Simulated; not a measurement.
Geometry optimisation, DFT PBE, scalar-relativistic, plane waves, PAW.

input.yaml

```yaml
crystal:
  lattice:
    - [9.861567, 0.0, 0.0]
    - [0.0, 8.179714, 0.0]
    - [-4.756099, 0.0, 8.808063]
  atoms:
    - { symbol: Si, position: [0.29073109, 0.93778256, 0.1747455] }
    - { symbol: Si, position: [0.37287669, 0.56365969, 0.15310955] }
    - { symbol: Si, position: [0.20926895, 0.43778258, 0.32525448] }
    - { symbol: Si, position: [0.12712334, 0.06365971, 0.34689044] }
    - { symbol: O, position: [0.22558996, 0.94626612, 0.29510796] }
    - { symbol: O, position: [0.32538799, 0.75068896, 0.15472235] }
    - { symbol: O, position: [0.05455273, 0.54541513, 0.26704985] }
    - { symbol: O, position: [0.33875169, 0.51128637, 0.48471923] }
    - { symbol: O, position: [0.27441008, 0.44626614, 0.20489202], spin: 1.0 }
    - { symbol: O, position: [0.4454473, 0.04541515, 0.23295014] }
    - { symbol: O, position: [0.16124835, 0.01128639, 0.01528075] }
    - { symbol: Si, position: [0.2907311, 0.93778256, 0.67474548] }
    - { symbol: Si, position: [0.3728767, 0.56365969, 0.65310953] }
    - { symbol: Si, position: [0.20926896, 0.43778258, 0.82525447] }
    - { symbol: Si, position: [0.12712335, 0.06365971, 0.84689042] }
    - { symbol: O, position: [0.22558997, 0.94626612, 0.79510794] }
    - { symbol: O, position: [0.325388, 0.75068896, 0.65472233] }
    - { symbol: O, position: [0.05455274, 0.54541513, 0.76704983] }
    - { symbol: O, position: [0.3387517, 0.51128637, 0.98471921] }
    - { symbol: O, position: [0.27441009, 0.44626614, 0.70489201] }
    - { symbol: O, position: [0.17461206, 0.25068898, 0.84527762] }
    - { symbol: O, position: [0.44544731, 0.04541515, 0.73295012] }
    - { symbol: O, position: [0.16124836, 0.01128639, 0.51528074] }
    - { symbol: Si, position: [0.79073111, 0.93778256, 0.1747455] }
    - { symbol: Si, position: [0.87287671, 0.56365969, 0.15310955] }
    - { symbol: Si, position: [0.70926897, 0.43778258, 0.32525448] }
    - { symbol: Si, position: [0.62712337, 0.06365971, 0.34689044] }
    - { symbol: O, position: [0.72558998, 0.94626612, 0.29510796] }
    - { symbol: O, position: [0.82538801, 0.75068896, 0.15472235] }
    - { symbol: O, position: [0.55455276, 0.54541513, 0.26704985] }
    - { symbol: O, position: [0.83875171, 0.51128637, 0.48471923] }
    - { symbol: O, position: [0.7744101, 0.44626614, 0.20489202] }
    - { symbol: O, position: [0.67461207, 0.25068898, 0.34527764] }
    - { symbol: O, position: [0.94544732, 0.04541515, 0.23295014] }
    - { symbol: O, position: [0.66124837, 0.01128639, 0.01528075] }
    - { symbol: Si, position: [0.79073112, 0.93778256, 0.67474548] }
    - { symbol: Si, position: [0.87287672, 0.56365969, 0.65310953] }
    - { symbol: Si, position: [0.70926898, 0.43778258, 0.82525447] }
    - { symbol: Si, position: [0.62712338, 0.06365971, 0.84689042] }
    - { symbol: O, position: [0.72558999, 0.94626612, 0.79510794] }
    - { symbol: O, position: [0.82538802, 0.75068896, 0.65472233] }
    - { symbol: O, position: [0.55455277, 0.54541513, 0.76704983] }
    - { symbol: O, position: [0.83875172, 0.51128637, 0.98471921] }
    - { symbol: O, position: [0.77441011, 0.44626614, 0.70489201] }
    - { symbol: O, position: [0.67461208, 0.25068898, 0.84527762] }
    - { symbol: O, position: [0.94544733, 0.04541515, 0.73295012] }
    - { symbol: O, position: [0.66124838, 0.01128639, 0.51528074] }
magnetization:
  spin_polarized: true
total_charge: 1
basis:
  ecutwfc: 420.0
kpoints:
  mp_grid: { grid: [1, 2, 1] }
hamiltonian:
  xc: pbe
  pseudopotentials: { kind: paw, paw: { folder: soft_1 } }
scf:
  occupations: { method: fermi_dirac, width: 0.02 }
  lower_state_search: "off"
relax:
  f_tol: 0.03
  max_steps: 60
  adjacent_minimum: "off"
```

Run as:

```bash
$ dft run input.yaml --threads 4 --pin off --max-ram 10240MiB --backend cpu --events-out ev --progress --plain --runs-dir out
```

Question: Where does it end, and by what steps?

Answer: The run converged. Limits of this set-up: coarse k mesh, a small cell, in which the defect meets its images, a typed lattice constant that wasn't relaxed here, charged cell in a uniform background, uncorrected. After 28 steps the energy has fallen by 1.180 eV; O5 moved furthest, 0.99 Å.

```json
{"step": "0", "energy less start (eV)": "0.0000", "largest force component (eV/Å)": "1.645", "accepted": "yes"}
{"step": "1", "energy less start (eV)": "-0.2652", "largest force component (eV/Å)": "1.122", "accepted": "yes"}
{"step": "2", "energy less start (eV)": "-0.6963", "largest force component (eV/Å)": "0.238", "accepted": "yes"}
{"step": "3", "energy less start (eV)": "-0.8878", "largest force component (eV/Å)": "0.356", "accepted": "yes"}
{"step": "4", "energy less start (eV)": "-0.9821", "largest force component (eV/Å)": "0.455", "accepted": "yes"}
{"step": "5", "energy less start (eV)": "-1.0474", "largest force component (eV/Å)": "0.248", "accepted": "yes"}
{"step": "6", "energy less start (eV)": "-1.1126", "largest force component (eV/Å)": "0.140", "accepted": "yes"}
{"step": "7", "energy less start (eV)": "-1.1221", "largest force component (eV/Å)": "0.050", "accepted": "yes"}
{"step": "8", "energy less start (eV)": "-1.1368", "largest force component (eV/Å)": "0.032", "accepted": "yes"}
{"step": "9", "energy less start (eV)": "-1.1425", "largest force component (eV/Å)": "0.101", "accepted": "yes"}
{"step": "10", "energy less start (eV)": "-1.1460", "largest force component (eV/Å)": "0.087", "accepted": "yes"}
{"step": "11", "energy less start (eV)": "-1.1503", "largest force component (eV/Å)": "0.089", "accepted": "yes"}
{"step": "12", "energy less start (eV)": "-1.1557", "largest force component (eV/Å)": "0.088", "accepted": "yes"}
{"step": "13", "energy less start (eV)": "-1.1608", "largest force component (eV/Å)": "0.097", "accepted": "yes"}
{"step": "14", "energy less start (eV)": "-1.1643", "largest force component (eV/Å)": "0.061", "accepted": "yes"}
{"step": "15", "energy less start (eV)": "-1.1663", "largest force component (eV/Å)": "0.053", "accepted": "yes"}
{"step": "16", "energy less start (eV)": "-1.1683", "largest force component (eV/Å)": "0.046", "accepted": "yes"}
{"step": "17", "energy less start (eV)": "-1.1704", "largest force component (eV/Å)": "0.048", "accepted": "yes"}
{"step": "18", "energy less start (eV)": "-1.1716", "largest force component (eV/Å)": "0.047", "accepted": "yes"}
{"step": "19", "energy less start (eV)": "-1.1725", "largest force component (eV/Å)": "0.057", "accepted": "yes"}
{"step": "20", "energy less start (eV)": "-1.1734", "largest force component (eV/Å)": "0.052", "accepted": "yes"}
{"step": "21", "energy less start (eV)": "-1.1743", "largest force component (eV/Å)": "0.052", "accepted": "yes"}
{"step": "22", "energy less start (eV)": "-1.1752", "largest force component (eV/Å)": "0.039", "accepted": "yes"}
{"step": "23", "energy less start (eV)": "-1.1764", "largest force component (eV/Å)": "0.032", "accepted": "yes"}
{"step": "24", "energy less start (eV)": "-1.1775", "largest force component (eV/Å)": "0.036", "accepted": "yes"}
{"step": "25", "energy less start (eV)": "-1.1782", "largest force component (eV/Å)": "0.042", "accepted": "yes"}
{"step": "26", "energy less start (eV)": "-1.1789", "largest force component (eV/Å)": "0.046", "accepted": "yes"}
{"step": "27", "energy less start (eV)": "-1.1795", "largest force component (eV/Å)": "0.033", "accepted": "yes"}
{"step": "28", "energy less start (eV)": "-1.1802", "largest force component (eV/Å)": "0.021", "accepted": "yes"}
```

```xyz
47
Lattice="9.8616 0.0000 0.0000 0.0000 8.1797 0.0000 -4.7561 0.0000 8.8081" Properties=species:S:1:pos:R:3
Si 2.323 7.667 1.484
Si 2.466 4.618 1.411
Si 0.159 3.370 2.929
Si -0.025 0.680 3.019
O 1.488 8.469 2.670
O 1.829 6.116 1.492
O -1.318 3.816 2.521
O 0.666 3.794 4.387
O 1.252 3.550 1.771
O 3.887 -0.389 1.884
O 1.942 0.161 0.069
Si 0.059 7.690 5.877
Si 0.304 4.597 5.794
Si -2.153 3.620 7.278
Si -2.375 0.520 7.351
O -1.188 7.663 6.909
O 0.548 6.182 5.509
O -3.710 3.881 6.907
O -1.778 4.262 8.730
O -1.254 4.349 6.134
O -1.801 2.036 7.294
O 1.293 0.386 6.434
O -0.482 0.264 4.497
Si 7.354 7.751 1.609
Si 7.534 4.597 1.464
Si 4.952 3.597 2.822
Si 4.768 0.473 2.962
O 6.337 8.279 2.747
O 7.641 6.172 1.841
O 3.636 4.514 2.524
O 5.561 3.904 4.293
O 6.069 3.959 1.690
O 4.506 2.046 2.670
O 8.787 0.376 1.846
O 6.814 -0.081 0.126
Si 4.953 7.676 5.875
Si 5.211 4.540 5.752
Si 2.774 3.638 7.358
Si 2.535 0.487 7.478
O 3.777 7.741 6.997
O 5.439 6.143 5.681
O 1.226 4.007 6.985
O 3.231 4.387 8.735
O 3.669 4.182 6.121
O 2.970 2.044 7.586
O 6.220 0.397 6.353
O 4.354 0.106 4.486
```

Whether the end is a true minimum wasn't checked by a vibrational analysis.

Time of the run: 4.2 min on 4 threads of Arm Neoverse V1 (shared host), peak memory 2.1 GiB.
